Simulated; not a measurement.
**YAs: response to strain**

Aim: deform YAs (zz strain of -1 %) and compute stress, forces and field gradients with LAPW, PAW and all-electron datasets made for the crystal.

Program: an electronic-structure code. Level of theory: DFT PBEsol, scalar-relativistic. These are calculated values, not measurements.

### Step 1. Starting point

Symmetry: Fm-3m, No. 225, cubic system. Conventional cell: a = 5.786 Å, b = 5.786 Å, c = 5.786 Å, α = 90.00°, β = 90.00°, γ = 90.00°. Y (site symmetry m-3m) is surrounded by 6 As at 2.89 Å. Around As (site symmetry m-3m) lie 6 Y at 2.89 Å.

Coordinates:

```cif
data_structure
_symmetry_space_group_name_H-M 'Fm-3m'
_symmetry_Int_Tables_number 225
_cell_length_a 5.7860
_cell_length_b 5.7860
_cell_length_c 5.7860
_cell_angle_alpha 90.000
_cell_angle_beta 90.000
_cell_angle_gamma 90.000
_cell_volume 193.70
loop_
_atom_site_label
_atom_site_type_symbol
_atom_site_symmetry_multiplicity
_atom_site_Wyckoff_symbol
_atom_site_fract_x
_atom_site_fract_y
_atom_site_fract_z
_atom_site_occupancy
Y1 Y 4 a 0.00000 0.00000 0.00000 1
As1 As 4 b 0.50000 0.00000 0.00000 1
```

The file gives the conventional cell by its symmetry; the runs use the cell typed in the input.

Atoms are numbered in the order of the input: Y1, As2.

### Step 2. The deformed structure

Space group Fm-3m before, I4/mmm after.

### Step 3. LAPW, all electrons

input.yaml

```yaml
crystal:
  lattice:
    - [0.0, 2.893, 2.86407]
    - [2.893, 0.0, 2.86407]
    - [2.893, 2.893, 0.0]
  atoms:
    - { symbol: "Y", position: [0.0, 0.0, 0.0] }
    - { symbol: As, position: [0.5, 0.5, 0.5] }
kpoints:
  mp_grid: { grid: [12, 12, 12] }
  band_path:
    path:
      - [0.0, 0.0, 0.0]
      - [0.0, 0.5, 0.5]
      - [0.25, 0.75, 0.5]
      - [0.0, 0.5, 0.0]
      - [0.0, 0.0, 0.0]
      - [0.5, 0.5, 0.0]
      - [0.3775380063, 0.6224619937, 0.0]
      - [-0.3775380063, 0.3775380063, 0.0]
      - [0.0, 0.0, 0.0]
    npoints: 5
scf:
  occupations: { method: fermi_dirac, width: 0.05 }
hamiltonian:
  xc: pbesol
  pseudopotentials: { kind: all_electron, lapw: { basis_error: 0.00025 } }
output:
  forces: true
  stress: true
  eigenvalues: true
```

Started as:

```sh
$ dft run input.yaml --threads 1 --pin off --max-ram 3072MiB --backend cpu --events-out ev --progress --plain --runs-dir out
```

Log, shortened:

```text
LAPW: plane waves up to 7.891 Å⁻¹, error target 2.5e-4 eV per atom; small_component_spin mean_spin; As in spheres of 1.436 Å, 23 of its electrons in bands, Dirac shells []; Y in spheres of 1.428 Å, 29 of its electrons in bands, Dirac shells []
[...]
Pseudopotentials: kind: all_electron
Pseudopotential: Y, LAPW, valence charge 29, Koelling and Harmon's equation, gaussian nucleus
Pseudopotential: As, LAPW, valence charge 23, Koelling and Harmon's equation, gaussian nucleus
Functional definition: PBEsol
[...]
Crystal: 2 atoms, lattice volume = 47.941 Å³
Basis set: ecut = 237.2660391111957 eV, 411 PW (Γ), exchange–correlation at level 2
Bands: 32, of which v1, the nominal top of the filled ones, is band 26 counted from 1 (25 counted from 0)
Symmetry: 16 space group operations
Space group: I4/mmm (ITA 139), of the structure as read, at distance tolerance 3.6e-5 Å
k-points: 163 of 1728
[...]
SCF iter   1: F=—  HF=-153550.012042 eV  |F-HF|=—  |Δ(HF+E_count)|=         —  Δρ=2.99e-2  dr2=8.70e-1  ethr=1.67e-3  ⟨swp⟩=2.0  Hψ=31349  notcnv=0
[...]
the basis was enlarged: its passes take 231.8 KiB over the memory plan, 1 of 1 planned eigensolver slots
[...]
SCF iter   7: F=-153549.752674 eV  HF=-153549.752674 eV  |F-HF|=1.75e-10  |Δ(HF+E_count)|=   5.64e-7  Δρ=4.72e-6  dr2=1.22e-8  ethr=9.94e-10  ⟨swp⟩=2.7  Hψ=15803  notcnv=0
[...]
NSCF: frozen V_eff on 41 k-points
SCF converged after 7 iterations
Free energy (F): -153549.752674 eV
[...]
E sigma→0 (E₀):  -153549.751628 eV
Entropy (-TS):   -0.002093 eV (-1.047 meV/atom)
Fermi energy:    12.029002 eV
[...]
--- Forces (eV/Å), atoms counted from 1 ---
  atom   1  Y      0.00000000     0.00000000    -0.00000000
  atom   2  As    -0.00000000    -0.00000000    -0.00000000
[...]
--- Stress (GPa, compression-positive) ---
       -1.331062       0.000000      -0.000000
        0.000000      -1.331062      -0.000000
       -0.000000      -0.000000       0.385196
  P = ⅓ Tr σ = -0.7590 GPa (-7.590 kbar)
--- Band table (eV; the first three rows and the last of 163) ---
[...]
```

Wall time 49 s (1 thread of Arm Neoverse V1, shared host); peak memory 0.73 GiB.

In short: pressure -0.76 GPa; no gap.

### Step 4. Frozen-core PAW

input.yaml

```yaml
crystal:
  lattice:
    - [0.0, 2.893, 2.86407]
    - [2.893, 0.0, 2.86407]
    - [2.893, 2.893, 0.0]
  atoms:
    - { symbol: "Y", position: [0.0, 0.0, 0.0] }
    - { symbol: As, position: [0.5, 0.5, 0.5] }
kpoints:
  mp_grid: { grid: [12, 12, 12] }
scf:
  occupations: { method: fermi_dirac, width: 0.05 }
hamiltonian:
  xc: pbesol
  pseudopotentials: { kind: paw }
output:
  forces: true
  stress: true
  eigenvalues: true
  efg: { contact_densities: true }
```

Started as:

```sh
$ dft run input.yaml --threads 1 --pin off --max-ram 3072MiB --backend cpu --events-out ev --progress --plain --runs-dir out
```

Log, shortened:

```text
Y: output.efg is read without spin–orbit coupling, which moves field gradients at and beside such atoms by some per cent and up to a factor of two; PAW files take it under magnetization.noncollinear and magnetization.spin_orbit
[...]
Pseudopotentials: kind: paw
Pseudopotential: Y, paw, valence charge 11, recommended cutoff 420 eV (normal)
Pseudopotential: As, paw, valence charge 15, recommended cutoff 420 eV (normal)
[... 1 set-up line as earlier in the session ...]
[...]
Crystal: 2 atoms, lattice volume = 47.941 Å³
Basis set: ecut = 420 eV, 941 PW (Γ), exchange–correlation on 60×60×60 points (8 copies of the dense FFT grid, shifted against one another)
Bands: 17, of which v1, the nominal top of the filled ones, is band 13 counted from 1 (12 counted from 0)
[... 2 set-up lines as earlier in the session ...]
k-points: 163 of 1728
[...]
  atom   1  Y      0.00000000     0.00000000     0.00000000
  atom   2  As    -0.00000000    -0.00000000    -0.00000000
[...]
--- Stress (GPa, compression-positive) ---
       -1.334150       0.000000      -0.000000
        0.000000      -1.334150      -0.000000
       -0.000000      -0.000000       0.382228
  P = ⅓ Tr σ = -0.7620 GPa (-7.620 kbar)
--- PAW observables at the nuclei: V_zz in 10²¹ V/m², potentials from the cell's mean, atoms counted from 1 ---
  atom   1  Y  V_zz =    -0.989085   η = 0.0000   by run symmetry: allowed
            electrostatic potential = -5716.035044 V   contact ρ = 443146.136129 e/Å³
  atom   2  As V_zz =    -0.875341   η = 0.0000   by run symmetry: allowed
            electrostatic potential = -4517.893923 V   contact ρ = 235046.456976 e/Å³
--- Band table (eV; the first three rows and the last of 163) ---
  k-point 0: bands = ["-31.4765", "-23.7197", "-23.7180", "-23.7046", "-23.7028", "-23.7028", "-11.4525", "-11.4525", "-11.4503", "-0.3130", "11.2381", "11.2381", "11.2678", "12.0694", "12.0694", "12.1478", "12.8782"]
[...]
```

Run time: 7.4 s. Hardware: 1 thread of Arm Neoverse V1, shared host; peak memory 0.45 GiB.

Result: pressure -0.76 GPa; no gap; Vzz Y1 -0.99 (η = 0.00), As2 -0.88 (η = 0.00) (10²¹ V/m²).

### Step 5. Datasets made for this crystal

input.yaml: that of step 4 with these lines changed.

```diff
@@ -14,3 +14,3 @@
   xc: pbesol
-  pseudopotentials: { kind: paw }
+  pseudopotentials: { kind: all_electron, datasets: crystal }
 output:
```

Started as:

```sh
$ dft run input.yaml --threads 1 --pin off --max-ram 3072MiB --backend cpu --events-out ev --progress --plain --runs-dir out
```

Log, shortened:

```text
[...]
Y: output.efg is read without spin–orbit coupling, which moves field gradients at and beside such atoms by some per cent and up to a factor of two; PAW files take it under magnetization.noncollinear and magnetization.spin_orbit
[...]
[... 1 set-up line as earlier in the session ...]
Pseudopotential: Y, paw, valence charge 11, recommended cutoff 300 eV (normal), Koelling and Harmon's equation, gaussian nucleus
Pseudopotential: As, paw, valence charge 15, recommended cutoff 300 eV (normal), Koelling and Harmon's equation, gaussian nucleus
[... 1 set-up line as earlier in the session ...]
[...]
Crystal: 2 atoms, lattice volume = 47.941 Å³
Basis set: ecut = 300 eV, 537 PW (Γ), exchange–correlation on 48×48×48 points (8 copies of the dense FFT grid, shifted against one another)
Bands: 17, of which v1, the nominal top of the filled ones, is band 13 counted from 1 (12 counted from 0)
[... 1 set-up line as earlier in the session ...]
[...]
--- Forces (eV/Å), atoms counted from 1 ---
  atom   1  Y      0.00000000     0.00000000     0.00000000
  atom   2  As    -0.00000000    -0.00000000     0.00000000
[...]
--- Stress (GPa, compression-positive) ---
       -1.331255       0.000000      -0.000000
        0.000000      -1.331255      -0.000000
       -0.000000      -0.000000       0.384824
  P = ⅓ Tr σ = -0.7592 GPa (-7.592 kbar)
--- PAW observables at the nuclei: V_zz in 10²¹ V/m², potentials from the cell's mean, atoms counted from 1 ---
  atom   1  Y  V_zz =    -0.976820   η = 0.0000   by run symmetry: allowed
            electrostatic potential = -5714.126393 V   contact ρ = 443210.943200 e/Å³
  atom   2  As V_zz =    -0.876459   η = 0.0000   by run symmetry: allowed
            electrostatic potential = -4516.207128 V   contact ρ = 235115.623688 e/Å³
--- Band table (eV; the first three rows and the last of 163) ---
  k-point 0: bands = ["-30.1830", "-22.4237", "-22.4223", "-22.4085", "-22.4069", "-22.4069", "-10.1580", "-10.1580", "-10.1559", "0.9808", "12.5318", "12.5318", "12.5615", "13.3631", "13.3631"]
[...]
```

It took 21 s on 1 thread of Arm Neoverse V1, shared host; peak memory 0.66 GiB.

Result: pressure -0.76 GPa; no gap; Vzz Y1 -0.98 (η = 0.00), As2 -0.88 (η = 0.00) (10²¹ V/m²).

### Step 6. Side by side

Stress (GPa, compression positive):

```csv
method,xx,yy,zz,yz,xz,xy
LAPW,-1.33,-1.33,0.39,0.00,0.00,0.00
PAW,-1.33,-1.33,0.38,0.00,0.00,0.00
crystal datasets,-1.33,-1.33,0.38,0.00,0.00,0.00
```

```
          method  pressure (GPa)  Vzz Y1 (10²¹ V/m²)  Vzz As2 (10²¹ V/m²)  SCF cycles, all passes
            LAPW           -0.76                   –                    –                       7
             PAW           -0.76               -0.99                -0.88                       6
crystal datasets           -0.76               -0.98                -0.88                       9
```

### Step 7. Summary of results

```
                                 quantity                                              value
                                 pressure  LAPW -0.76, PAW -0.76, crystal datasets -0.76 GPa
largest shear or deviatoric stress (LAPW)                                           1.14 GPa
```

What this shows: The largest part of the stress beyond the pressure is 1.14 GPa in size, in the zz component; the atoms are carried along and not relaxed. No run of the undeformed cell stands beside it, so the pressure holds what the given cell had before the change. PAW: stress within 0.01 GPa of LAPW. Crystal datasets: stress within 0.01 GPa of LAPW.
